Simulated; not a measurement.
# BN: how settings move the results, part 2 of 4

This session on BN sets out to relax the cell with several choices of k mesh.

DFT PBE, scalar-relativistic, plane waves, PAW.

## 4. Relaxing with k mesh 4×4×4

input.yaml reads:

```yaml
crystal:
  lattice:
    - [0.0, 3.49531583, 2.16609124]
    - [1.2516321, 0.0, 2.16609124]
    - [1.2516321, 3.49531583, 0.0]
  atoms:
    - { symbol: B, position: [4.865e-05, 4.865e-05, 0.99995135] }
    - { symbol: "N", position: [0.66665134, 0.66665134, 0.33334866] }
basis:
  ecutwfc: 420
kpoints:
  mp_grid: { grid: [4, 4, 4] }
hamiltonian:
  xc: pbe
scf:
  occupations: { method: gaussian, width: 0.02 }
output:
  forces: true
  stress: true
  eigenvalues: true
relax:
  adjacent_minimum: "off"
  f_tol: 0.01
  max_steps: 60
  cell: { stress_tol: 0.05 }
```

Started as:

```
dft run input.yaml --threads 1 --pin off --max-ram 2560MiB --backend cpu --events-out ev --progress --plain --runs-dir out
```

Standard output:

```text
Warning: RAYON_NUM_THREADS=1 ignored (pool sized by the plan → 1); use --threads N
Engine: dft, x86_64-unknown-linux-gnu
Pseudopotentials: kind: paw
Pseudopotential: B, paw, valence charge 3, recommended cutoff 420 eV (normal), B.paw
Pseudopotential: N, paw, valence charge 5, recommended cutoff 420 eV (normal), N.paw
Functional definition: PBE
  parameter kappa = 0.804
  parameter beta = 0.06672455060314922
  exchange = pbe_x(kappa = kappa, mu = beta*pi^2/3)
  correlation = pbe_c(beta = beta)
Crystal: 2 atoms, lattice volume = 18.953 Å³
Basis set: ecut = 420 eV, 365 PW (Γ), exchange–correlation on 60×36×50 points (8 copies of the dense FFT grid, shifted against one another)
Bands: 8, of which v1, the nominal top of the filled ones, is band 4 counted from 1 (3 counted from 0)
Symmetry: 4 space group operations
Space group: Fmm2 (ITA 42), of the structure as read, at distance tolerance 2.7e-5 Å
k-points: 18 of 64 (time reversal used)
Non-local potential: B, projectors of the file, l = 0: 2, l = 1: 2, l = 2: 1
Non-local potential: N, projectors of the file, l = 0: 2, l = 1: 2, l = 2: 1
PAW form: soft (Blöchl's): semilocal exchange-correlation on the pseudo side does not see the compensation charge
PAW one-centre angular grid: B, 110 points (default); XC on 64 Gauss nodes
PAW one-centre angular grid: N, 110 points (default); XC on 64 Gauss nodes
Initial density: superposition of atomic densities (neutral atoms: chi_scale 0, normalization atom), corrected by the library's trained network
Initial wavefunctions: pseudopotential atomic-orbital guess
Functional: x = pbe(κ = 0.804, μ = 0.2195149727645171), c = pbe(β = 0.06672455060314922)
SCF iter   1: F=—  HF=-542.396240 eV  |F-HF|=—  |Δ(HF+E_count)|=         —  Δρ=2.49e-3  dr2=4.33e-4  ethr=1.77e-3  ⟨swp⟩=4.8  Hψ=972  notcnv=0
preconditioner: auto → none  [insulator: Δε(μ)=4.362 eV  Ē_g=18.513 eV  σ=0.020 eV  W_gap=1.00  n_scr=2 (ndim 8)  ℏωp=24.1 eV  f_vac=0.044  D(μ)=0.00/eV (n_scr^D=0)  ε∞_Penn≈2.7]
SCF iter   2: F=—  HF=-542.397136 eV  |F-HF|=—  |Δ(HF+E_count)|=   8.96e-4  Δρ=1.23e-3  dr2=7.56e-5  ethr=5.41e-6  ⟨swp⟩=2.2  Hψ=432  notcnv=0
SCF iter   3: F=—  HF=-542.397286 eV  |F-HF|=—  |Δ(HF+E_count)|=   1.50e-4  Δρ=5.94e-4  dr2=1.53e-5  ethr=9.46e-7  ⟨swp⟩=2.2  Hψ=228  notcnv=0
SCF iter   4: F=—  HF=-542.397343 eV  |F-HF|=—  |Δ(HF+E_count)|=   5.66e-5  Δρ=5.54e-5  dr2=2.64e-7  ethr=1.91e-7  ⟨swp⟩=2.0  Hψ=247  notcnv=0
iter 5 did not close the SCF: its close was put off for the readings that it lacked (scf_convergence_deferred on its scf_iter line)
SCF iter   5: F=-542.397343 eV  HF=-542.397343 eV  |F-HF|=7.05e-8  |Δ(HF+E_count)|=   6.38e-8  Δρ=1.32e-5  dr2=6.91e-9  ethr=3.30e-9  ⟨swp⟩=2.4  Hψ=216  notcnv=0
SCF iter   6: F=-542.397343 eV  HF=-542.397343 eV  |F-HF|=3.27e-9  |Δ(HF+E_count)|=   7.23e-8  Δρ=2.72e-6  dr2=3.55e-10  ethr=8.64e-11  ⟨swp⟩=1.4  Hψ=457  notcnv=0
SCF 1 converged in 6 iterations: F = -542.397343 eV  dr2 = 3.55e-10
relax step   1: F+E_penalty+E_count = -542.39734279 eV  Δ(F+E_penalty+E_count) = +0.000e0 eV  max|allowed force component| = 1.143e-2 eV/Å  Δτ_max = 0.0000 Å  P = +3.137 GPa  Ω = 18.953 Å³  (6 SCF iters, dr2 threshold 1.00e-7 eV, accepted)
Crystal: 2 atoms, lattice volume = 19.571 Å³
Basis set: ecut = 420 eV, 387 PW (Γ), exchange–correlation on 60×36×50 points (8 copies of the dense FFT grid, shifted against one another)
Initial density: handed on by an earlier stage of this run
Initial wavefunctions: those handed on with the density
iter 1 solved again at ethr=7.56e-5 eV; its pass at ethr=3.10e-3 eV (dr2=6.05e-3 eV) is discarded
SCF iter   1: F=—  HF=-542.401965 eV  |F-HF|=—  |Δ(HF+E_count)|=         —  Δρ=4.40e-3  dr2=5.78e-3  ethr=7.56e-5  ⟨swp⟩=1.1  Hψ=1340  notcnv=0
preconditioner: auto → none  [insulator: Δε(μ)=4.495 eV  Ē_g=18.337 eV  σ=0.020 eV  W_gap=1.00  n_scr=2 (ndim 8)  ℏωp=23.7 eV  f_vac=0.103  D(μ)=0.00/eV (n_scr^D=0)  ε∞_Penn≈2.7]
SCF iter   2: F=—  HF=-542.400556 eV  |F-HF|=—  |Δ(HF+E_count)|=   1.41e-3  Δρ=2.22e-3  dr2=6.98e-4  ethr=7.22e-5  ⟨swp⟩=2.8  Hψ=282  notcnv=0
SCF iter   3: F=—  HF=-542.400488 eV  |F-HF|=—  |Δ(HF+E_count)|=   6.86e-5  Δρ=6.84e-4  dr2=1.07e-4  ethr=8.72e-6  ⟨swp⟩=2.3  Hψ=275  notcnv=0
SCF iter   4: F=—  HF=-542.400510 eV  |F-HF|=—  |Δ(HF+E_count)|=   2.27e-5  Δρ=1.96e-4  dr2=3.44e-6  ethr=1.33e-6  ⟨swp⟩=3.0  Hψ=224  notcnv=0
SCF iter   5: F=-542.400515 eV  HF=-542.400515 eV  |F-HF|=5.58e-9  |Δ(HF+E_count)|=   4.10e-6  Δρ=7.68e-6  dr2=7.25e-9  ethr=2.50e-9  ⟨swp⟩=3.9  Hψ=784  notcnv=0
SCF 2 converged in 5 iterations: F = -542.400515 eV  dr2 = 7.25e-9
relax step   2: F+E_penalty+E_count = -542.40051458 eV  Δ(F+E_penalty+E_count) = -3.172e-3 eV  max|allowed force component| = 4.353e-3 eV/Å  Δτ_max = 0.0000 Å  P = +1.103 GPa  Ω = 19.571 Å³  energy of the carried Pulay correction = -2.250e-3 eV  (5 SCF iters, dr2 threshold 2.00e-7 eV, accepted)
Crystal: 2 atoms, lattice volume = 19.940 Å³
iter 1 solved again at ethr=2.49e-5 eV; its pass at ethr=3.10e-3 eV (dr2=1.99e-3 eV) is discarded
SCF iter   1: F=—  HF=-542.400795 eV  |F-HF|=—  |Δ(HF+E_count)|=         —  Δρ=2.45e-3  dr2=1.86e-3  ethr=2.49e-5  ⟨swp⟩=1.5  Hψ=1326  notcnv=0
preconditioner: auto → none  [insulator: Δε(μ)=4.590 eV  Ē_g=18.274 eV  σ=0.020 eV  W_gap=1.00  n_scr=2 (ndim 8)  ℏωp=23.5 eV  f_vac=0.116  D(μ)=0.00/eV (n_scr^D=0)  ε∞_Penn≈2.7]
SCF iter   2: F=—  HF=-542.400356 eV  |F-HF|=—  |Δ(HF+E_count)|=   4.39e-4  Δρ=1.26e-3  dr2=2.28e-4  ethr=2.33e-5  ⟨swp⟩=2.9  Hψ=284  notcnv=0
SCF iter   3: F=—  HF=-542.400337 eV  |F-HF|=—  |Δ(HF+E_count)|=   1.88e-5  Δρ=3.94e-4  dr2=3.53e-5  ethr=2.85e-6  ⟨swp⟩=2.6  Hψ=214  notcnv=0
SCF iter   4: F=—  HF=-542.400345 eV  |F-HF|=—  |Δ(HF+E_count)|=   7.34e-6  Δρ=1.10e-4  dr2=1.14e-6  ethr=4.41e-7  ⟨swp⟩=3.0  Hψ=224  notcnv=0
SCF iter   5: F=-542.400346 eV  HF=-542.400346 eV  |F-HF|=1.23e-9  |Δ(HF+E_count)|=   1.37e-6  Δρ=7.40e-6  dr2=7.35e-9  ethr=2.50e-9  ⟨swp⟩=5.9  Hψ=739  notcnv=0
SCF 3 converged in 5 iterations: F = -542.400346 eV  dr2 = 7.35e-9
relax step   3: F+E_penalty+E_count = -542.40034615 eV  Δ(F+E_penalty+E_count) = +1.684e-4 eV  max|allowed force component| = 6.172e-3 eV/Å  Δτ_max = 0.0002 Å  P = +0.117 GPa  Ω = 19.940 Å³  energy of the carried Pulay correction = -3.560e-3 eV  (5 SCF iters, dr2 threshold 2.00e-7 eV, accepted)
[... from here on, the SCF cycles and remarks between the steps are left out ...]
relax step   4: F+E_penalty+E_count = -542.40002349 eV  Δ(F+E_penalty+E_count) = +3.227e-4 eV  max|allowed force component| = 5.067e-3 eV/Å  Δτ_max = 0.0001 Å  P = -0.039 GPa  Ω = 20.055 Å³  energy of the carried Pulay correction = -3.961e-3 eV  (4 SCF iters, dr2 threshold 1.87e-7 eV, accepted)
relax step   5: F+E_penalty+E_count = -542.40002443 eV  Δ(F+E_penalty+E_count) = -9.379e-7 eV  max|allowed force component| = 2.629e-3 eV/Å  Δτ_max = 0.0000 Å  P = -0.006 GPa  Ω = 20.055 Å³  energy of the carried Pulay correction = -3.961e-3 eV  (3 SCF iters, dr2 threshold 2.11e-8 eV, accepted)
relax step   6: F+E_penalty+E_count = -542.40661409 eV  Δ(F+E_penalty+E_count) = -6.590e-3 eV  max|allowed force component| = 2.872e-3 eV/Å  Δτ_max = 0.0000 Å  P = +0.455 GPa  Ω = 20.055 Å³  stress off target by 9.04e-1 GPa  SCF on the basis re-selected at this cell (its energy is not comparable with the rows above)  (6 SCF iters)
relax step   7: F+E_penalty+E_count = -542.40667848 eV  Δ(F+E_penalty+E_count) = -6.440e-5 eV  max|allowed force component| = 1.312e-4 eV/Å  Δτ_max = 0.0000 Å  P = +0.251 GPa  Ω = 20.506 Å³  energy of the carried Pulay correction = -1.859e-3 eV  (5 SCF iters, dr2 threshold 2.00e-7 eV, accepted)
relax step   8: F+E_penalty+E_count = -542.40506255 eV  Δ(F+E_penalty+E_count) = +1.616e-3 eV  max|allowed force component| = 2.025e-4 eV/Å  Δτ_max = 0.0000 Å  P = -0.014 GPa  Ω = 21.001 Å³  energy of the carried Pulay correction = -4.170e-3 eV  (5 SCF iters, dr2 threshold 2.00e-7 eV, accepted)
relax step   9: F+E_penalty+E_count = -542.41043056 eV  Δ(F+E_penalty+E_count) = -5.368e-3 eV  max|allowed force component| = 1.484e-4 eV/Å  Δτ_max = 0.0000 Å  P = +0.125 GPa  Ω = 21.001 Å³  stress off target by 4.53e-1 GPa  SCF on the basis re-selected at this cell (its energy is not comparable with the rows above)  (6 SCF iters)
relax step  10: F+E_penalty+E_count = -542.40956429 eV  Δ(F+E_penalty+E_count) = +8.663e-4 eV  max|allowed force component| = 1.639e-3 eV/Å  Δτ_max = 0.0000 Å  P = +0.058 GPa  Ω = 21.445 Å³  energy of the carried Pulay correction = -1.721e-3 eV  (5 SCF iters, dr2 threshold 2.00e-7 eV, accepted)
relax step  11: F+E_penalty+E_count = -542.40864019 eV  Δ(F+E_penalty+E_count) = +9.241e-4 eV  max|allowed force component| = 3.615e-4 eV/Å  Δτ_max = 0.0000 Å  P = -0.005 GPa  Ω = 21.686 Å³  energy of the carried Pulay correction = -2.758e-3 eV  (5 SCF iters, dr2 threshold 6.32e-8 eV, accepted)
relax step  12: F+E_penalty+E_count = -542.41197341 eV  Δ(F+E_penalty+E_count) = -3.333e-3 eV  max|allowed force component| = 6.621e-4 eV/Å  Δτ_max = 0.0000 Å  P = +0.053 GPa  Ω = 21.686 Å³  stress off target by 2.37e-1 GPa  SCF on the basis re-selected at this cell (its energy is not comparable with the rows above)  (5 SCF iters)
relax step  13: F+E_penalty+E_count = -542.41112592 eV  Δ(F+E_penalty+E_count) = +8.475e-4 eV  max|allowed force component| = 2.100e-4 eV/Å  Δτ_max = 0.0000 Å  P = +0.021 GPa  Ω = 22.018 Å³  energy of the carried Pulay correction = -1.162e-3 eV  (5 SCF iters, dr2 threshold 1.40e-7 eV, accepted)
relax step  14: F+E_penalty+E_count = -542.41070680 eV  Δ(F+E_penalty+E_count) = +4.191e-4 eV  max|allowed force component| = 2.380e-5 eV/Å  Δτ_max = 0.0000 Å  P = +0.002 GPa  Ω = 22.136 Å³  energy of the carried Pulay correction = -1.602e-3 eV  (5 SCF iters, dr2 threshold 9.58e-9 eV, accepted)
relax step  15: F+E_penalty+E_count = -542.41225668 eV  Δ(F+E_penalty+E_count) = -1.550e-3 eV  max|allowed force component| = 6.160e-5 eV/Å  Δτ_max = 0.0000 Å  P = +0.037 GPa  Ω = 22.136 Å³  stress off target by 1.52e-1 GPa  SCF on the basis re-selected at this cell (its energy is not comparable with the rows above)  (5 SCF iters)
relax step  16: F+E_penalty+E_count = -542.41183775 eV  Δ(F+E_penalty+E_count) = +4.189e-4 eV  max|allowed force component| = 1.818e-3 eV/Å  Δτ_max = 0.0000 Å  P = +0.043 GPa  Ω = 22.288 Å³  energy of the carried Pulay correction = -5.322e-4 eV  (5 SCF iters, dr2 threshold 5.79e-8 eV, accepted)
relax step  17: F+E_penalty+E_count = -542.41120870 eV  Δ(F+E_penalty+E_count) = +6.290e-4 eV  max|allowed force component| = 2.270e-3 eV/Å  Δτ_max = 0.0000 Å  P = +0.016 GPa  Ω = 22.473 Å³  energy of the carried Pulay correction = -1.207e-3 eV  (5 SCF iters, dr2 threshold 1.72e-8 eV, accepted)
relax step  18: F+E_penalty+E_count = -542.41270266 eV  Δ(F+E_penalty+E_count) = -1.494e-3 eV  max|allowed force component| = 2.477e-3 eV/Å  Δτ_max = 0.0000 Å  P = +0.043 GPa  Ω = 22.473 Å³  stress off target by 1.00e-1 GPa  SCF on the basis re-selected at this cell (its energy is not comparable with the rows above)  (5 SCF iters)
relax step  19: F+E_penalty+E_count = -542.41206070 eV  Δ(F+E_penalty+E_count) = +6.420e-4 eV  max|allowed force component| = 1.874e-3 eV/Å  Δτ_max = 0.0000 Å  P = -0.029 GPa  Ω = 22.685 Å³  energy of the carried Pulay correction = -6.930e-4 eV  (5 SCF iters, dr2 threshold 2.51e-8 eV, accepted)
relax step  20: F+E_penalty+E_count = -542.41220205 eV  Δ(F+E_penalty+E_count) = -1.414e-4 eV  max|allowed force component| = 1.246e-3 eV/Å  Δτ_max = 0.0000 Å  P = -0.005 GPa  Ω = 22.643 Å³  energy of the carried Pulay correction = -5.548e-4 eV  (6 SCF iters, accepted)
relax step  21: F+E_penalty+E_count = -542.41277023 eV  Δ(F+E_penalty+E_count) = -5.682e-4 eV  max|allowed force component| = 1.278e-3 eV/Å  Δτ_max = 0.0000 Å  P = +0.039 GPa  Ω = 22.643 Å³  stress off target by 8.75e-2 GPa  SCF on the basis re-selected at this cell (its energy is not comparable with the rows above)  (5 SCF iters)
relax step  22: F+E_penalty+E_count = -542.41234107 eV  Δ(F+E_penalty+E_count) = +4.292e-4 eV  max|allowed force component| = 2.088e-3 eV/Å  Δτ_max = 0.0000 Å  P = +0.008 GPa  Ω = 22.785 Å³  energy of the carried Pulay correction = -4.799e-4 eV  (5 SCF iters, dr2 threshold 1.91e-8 eV, accepted)
relax step  23: F+E_penalty+E_count = -542.41213544 eV  Δ(F+E_penalty+E_count) = +2.056e-4 eV  max|allowed force component| = 1.488e-3 eV/Å  Δτ_max = 0.0000 Å  P = -0.002 GPa  Ω = 22.847 Å³  energy of the carried Pulay correction = -6.906e-4 eV  (6 SCF iters, accepted)
relax step  24: F+E_penalty+E_count = -542.41285809 eV  Δ(F+E_penalty+E_count) = -7.227e-4 eV  max|allowed force component| = 1.632e-3 eV/Å  Δτ_max = 0.0000 Å  P = +0.015 GPa  Ω = 22.847 Å³  stress off target by 5.97e-2 GPa  SCF on the basis re-selected at this cell (its energy is not comparable with the rows above)  (5 SCF iters)
relax step  25: F+E_penalty+E_count = -542.41243929 eV  Δ(F+E_penalty+E_count) = +4.188e-4 eV  max|allowed force component| = 1.690e-4 eV/Å  Δτ_max = 0.0000 Å  P = +0.005 GPa  Ω = 22.981 Å³  energy of the carried Pulay correction = -4.484e-4 eV  (5 SCF iters, dr2 threshold 8.92e-9 eV, accepted)
relax step  26: F+E_penalty+E_count = -542.41234697 eV  Δ(F+E_penalty+E_count) = +9.231e-5 eV  max|allowed force component| = 7.657e-5 eV/Å  Δτ_max = 0.0000 Å  P = +0.001 GPa  Ω = 23.009 Å³  energy of the carried Pulay correction = -5.416e-4 eV  (6 SCF iters, accepted)
iter 1 solved again at ethr=7.23e-8 eV; its pass at ethr=3.10e-3 eV (dr2=5.78e-6 eV) is discarded
SCF iter   1: F=—  HF=-542.413039 eV  |F-HF|=—  |Δ(HF+E_count)|=         —  Δρ=6.33e-5  dr2=1.14e-7  ethr=7.23e-8  ⟨swp⟩=3.1  Hψ=1467  notcnv=0
preconditioner: auto → none  [insulator: Δε(μ)=5.137 eV  Ē_g=17.900 eV  σ=0.020 eV  W_gap=1.00  n_scr=2 (ndim 8)  ℏωp=21.9 eV  f_vac=0.235  D(μ)=0.00/eV (n_scr^D=0)  ε∞_Penn≈2.5]
SCF iter   2: F=—  HF=-542.413041 eV  |F-HF|=—  |Δ(HF+E_count)|=   1.20e-6  Δρ=3.13e-5  dr2=2.75e-8  ethr=1.43e-9  ⟨swp⟩=2.3  Hψ=207  notcnv=0
SCF iter   3: F=—  HF=-542.413041 eV  |F-HF|=—  |Δ(HF+E_count)|=   4.10e-7  Δρ=9.49e-6  dr2=9.59e-9  ethr=3.44e-10  ⟨swp⟩=2.2  Hψ=214  notcnv=0
SCF iter   4: F=—  HF=-542.413041 eV  |F-HF|=—  |Δ(HF+E_count)|=   1.71e-8  Δρ=1.27e-6  dr2=1.03e-10  ethr=1.20e-10  ⟨swp⟩=2.0  Hψ=204  notcnv=0
SCF iter   5: F=-542.413041 eV  HF=-542.413041 eV  |F-HF|=1.82e-12  |Δ(HF+E_count)|=  3.57e-10  Δρ=9.47e-8  dr2=1.22e-12  ethr=1.00e-12  ⟨swp⟩=5.7  Hψ=531  notcnv=0
SCF 27 converged in 5 iterations: F = -542.413041 eV  dr2 = 1.22e-12
relax step  27: F+E_penalty+E_count = -542.41304093 eV  Δ(F+E_penalty+E_count) = -6.940e-4 eV  max|allowed force component| = 2.908e-4 eV/Å  Δτ_max = 0.0000 Å  P = +0.013 GPa  Ω = 23.009 Å³  stress off target by 4.90e-2 GPa  SCF on the basis re-selected at this cell (its energy is not comparable with the rows above)  (5 SCF iters)
basis re-selected at this cell: Δ(F+E_penalty+E_count) = -6.940e-4 eV, ΔP = +0.012 GPa vs the last step (what re-selecting the basis moved, of the pressure what is left beyond the Pulay correction that the steps carried, after the strain that the cell walked since its last selection, with what the two solves' SCF thresholds leave and, on support functions, any second-order correction that the steps lacked; it is no measure of the basis error at this ecutwfc). This SCF's stress stands 4.90e-2 GPa from its target on what of the cell is left free (relax.cell.stress_tol is 5.00e-2 GPa) and its largest allowed force component is 2.91e-4 eV/Å (relax.f_tol is 1.00e-2 eV/Å): within both
SCF converged after 5 iterations
Free energy (F): -542.413041 eV
Harris-Foulkes:  -542.413041 eV  (|F-HF|=1.82e-12)
Internal energy: -542.413041 eV  (E = F + TS)
E sigma→0 (E₀):  -542.413041 eV
Fermi energy:    4.286950 eV
--- Per-component energies (eV) ---
  E_band       = -36.999804
  E_kinetic    = 182.884978
  E_local      = -485.009020  (includes V_loc(G=0)·N_el)
  E_nonlocal   = 57.654112
  E_hartree    = 172.178021
  E_xc         = -91.994612
  E_vxc        = -114.100338  (∫ρ·V_xc dr)
  E_paw        = -206.768723  (= ΣΔE_a)
  E_vpaw       = -22.785661  (= ΣTr[D̂ρ^β])
  E_aug_tail   = 0.000101  (compensation charges beyond the density's cutoff)
  E_ewald      = -171.357898
  E_smearing   = -0.000000  (= −TS)
  E_closure    = -0.000000  (closes the sum)
  Σ components = -542.413041   (vs F -542.413041, Δ=0.00e0)
--- Forces (eV/Å), atoms counted from 1 ---
  atom   1  B      0.00000000     0.00000000     0.00029081
  atom   2  N      0.00000000     0.00000000    -0.00029073
  max |Σ_I F_I| component: 8.48e-8 eV/Å
--- Stress (GPa, compression-positive) ---
       -0.007553       0.000000      -0.000000
        0.000000       0.049005      -0.000000
       -0.000000      -0.000000      -0.001095
  P = ⅓ Tr σ = 0.0135 GPa (0.135 kbar)
--- Band table (eV; the first three rows and the last of 18) ---
  k-point 0: bands = ["-15.1452", "-2.4274", "1.1390", "1.1394", "6.8555", "14.0267", "14.0383", "14.8090"]
  k-point 1: bands = ["-13.9935", "-2.6025", "-0.9945", "-0.4641", "9.0193", "11.7593", "13.4611", "18.4456"]
  k-point 2: bands = ["-12.0710", "-6.3657", "-1.6363", "1.5818", "7.2530", "12.1921", "15.1666", "16.5249"]
  k-point 17: bands = ["-12.0782", "-6.3836", "-1.6355", "1.7184", "7.6770", "11.9212", "14.4525", "15.4169"]
--- Relaxed structure (19 steps of the walk, 19 accepted, 8 SCFs on fresh bases) ---
  F+E_penalty+E_count = -542.41304093 eV   max|allowed force component| = 2.908e-4 eV/Å   (the final SCF, on the basis selected at the relaxed cell)
  cell:  # Å, volume = 23.0086 Å³
    - [-4.065060879707185e-17, 4.211022780314276, 2.175182054104939]
    - [1.2559649580820273, -1.4226751239219404e-17, 2.175182054104939]
    - [1.2559649580820273, 4.211022780314276, -5.32118877431e-19]
  atoms:
    - { symbol: B, position: [2.4167098027871333e-5, 2.4167098028093378e-5, 0.999975832901972] }
    - { symbol: N, position: [0.6666758229019721, 0.6666758229019724, 0.33332417709802775] }
```

Run time: 12 s. Hardware: 1 thread of Intel Xeon 6975P-C (Granite Rapids), shared host; peak memory 0.34 GiB.

The steps of the relaxation:

```csv
step,E - E(step 1) (eV/cell),largest force component (eV/Å),pressure (GPa),volume (Å³)
1,0.0000,0.0114,3.14,18.95
2,-0.0032,0.0044,1.10,19.57
3,-0.0030,0.0062,0.12,19.94
4,-0.0027,0.0051,-0.04,20.05
5,-0.0027,0.0026,-0.01,20.05
6,-0.0093,0.0029,0.46,20.05
7,-0.0093,0.0001,0.25,20.51
8,-0.0077,0.0002,-0.01,21.00
9,-0.0131,0.0001,0.12,21.00
10,-0.0122,0.0016,0.06,21.44
11,-0.0113,0.0004,-0.01,21.69
12,-0.0146,0.0007,0.05,21.69
13,-0.0138,0.0002,0.02,22.02
14,-0.0134,0.0000,0.00,22.14
15,-0.0149,0.0001,0.04,22.14
16,-0.0145,0.0018,0.04,22.29
17,-0.0139,0.0023,0.02,22.47
18,-0.0154,0.0025,0.04,22.47
19,-0.0147,0.0019,-0.03,22.69
20,-0.0149,0.0012,0.00,22.64
21,-0.0154,0.0013,0.04,22.64
22,-0.0150,0.0021,0.01,22.79
23,-0.0148,0.0015,0.00,22.85
24,-0.0155,0.0016,0.02,22.85
25,-0.0151,0.0002,0.00,22.98
26,-0.0150,0.0001,0.00,23.01
27,-0.0157,0.0003,0.01,23.01
```

Step 1 is the start. Steps 6, 9, 12, 15, 18, 21, 24, 27 each repeat the geometry before them on a plane-wave basis chosen anew, so the energy can jump there without any move. The walk judges its steps with a correction for the finite basis (Pulay term) that this column leaves out, so accepted steps can climb here and lower ones be refused.

Lengths and angles in the start's conventional setting:

|  | before | after | change |
| --- | --- | --- | --- |
| a (Å) | 2.503 | 2.512 | +0.3 % |
| b (Å) | 6.991 | 8.422 | +20.5 % |
| c (Å) | 4.332 | 4.350 | +0.4 % |
| volume (Å³/atom) | 9.48 | 11.50 | +21.4 % |
| shortest distance (Å) | 1.444 | 1.450 | +0.4 % |
| space group (0.01 Å) | Fmm2 | Fmm2 | same |

The end holds layers, chains or molecules that no bond joins, and this functional has no dispersion term, so the space between them comes out too large.

The run keeps the 4 symmetry operations of the start, so it could not have lowered the symmetry.

This run gives -271.2065 eV/atom at zero smearing, volume 11.50 Å³/atom and a gap of 5.14 eV on the mesh.

(Continued in part 3 of 4.)
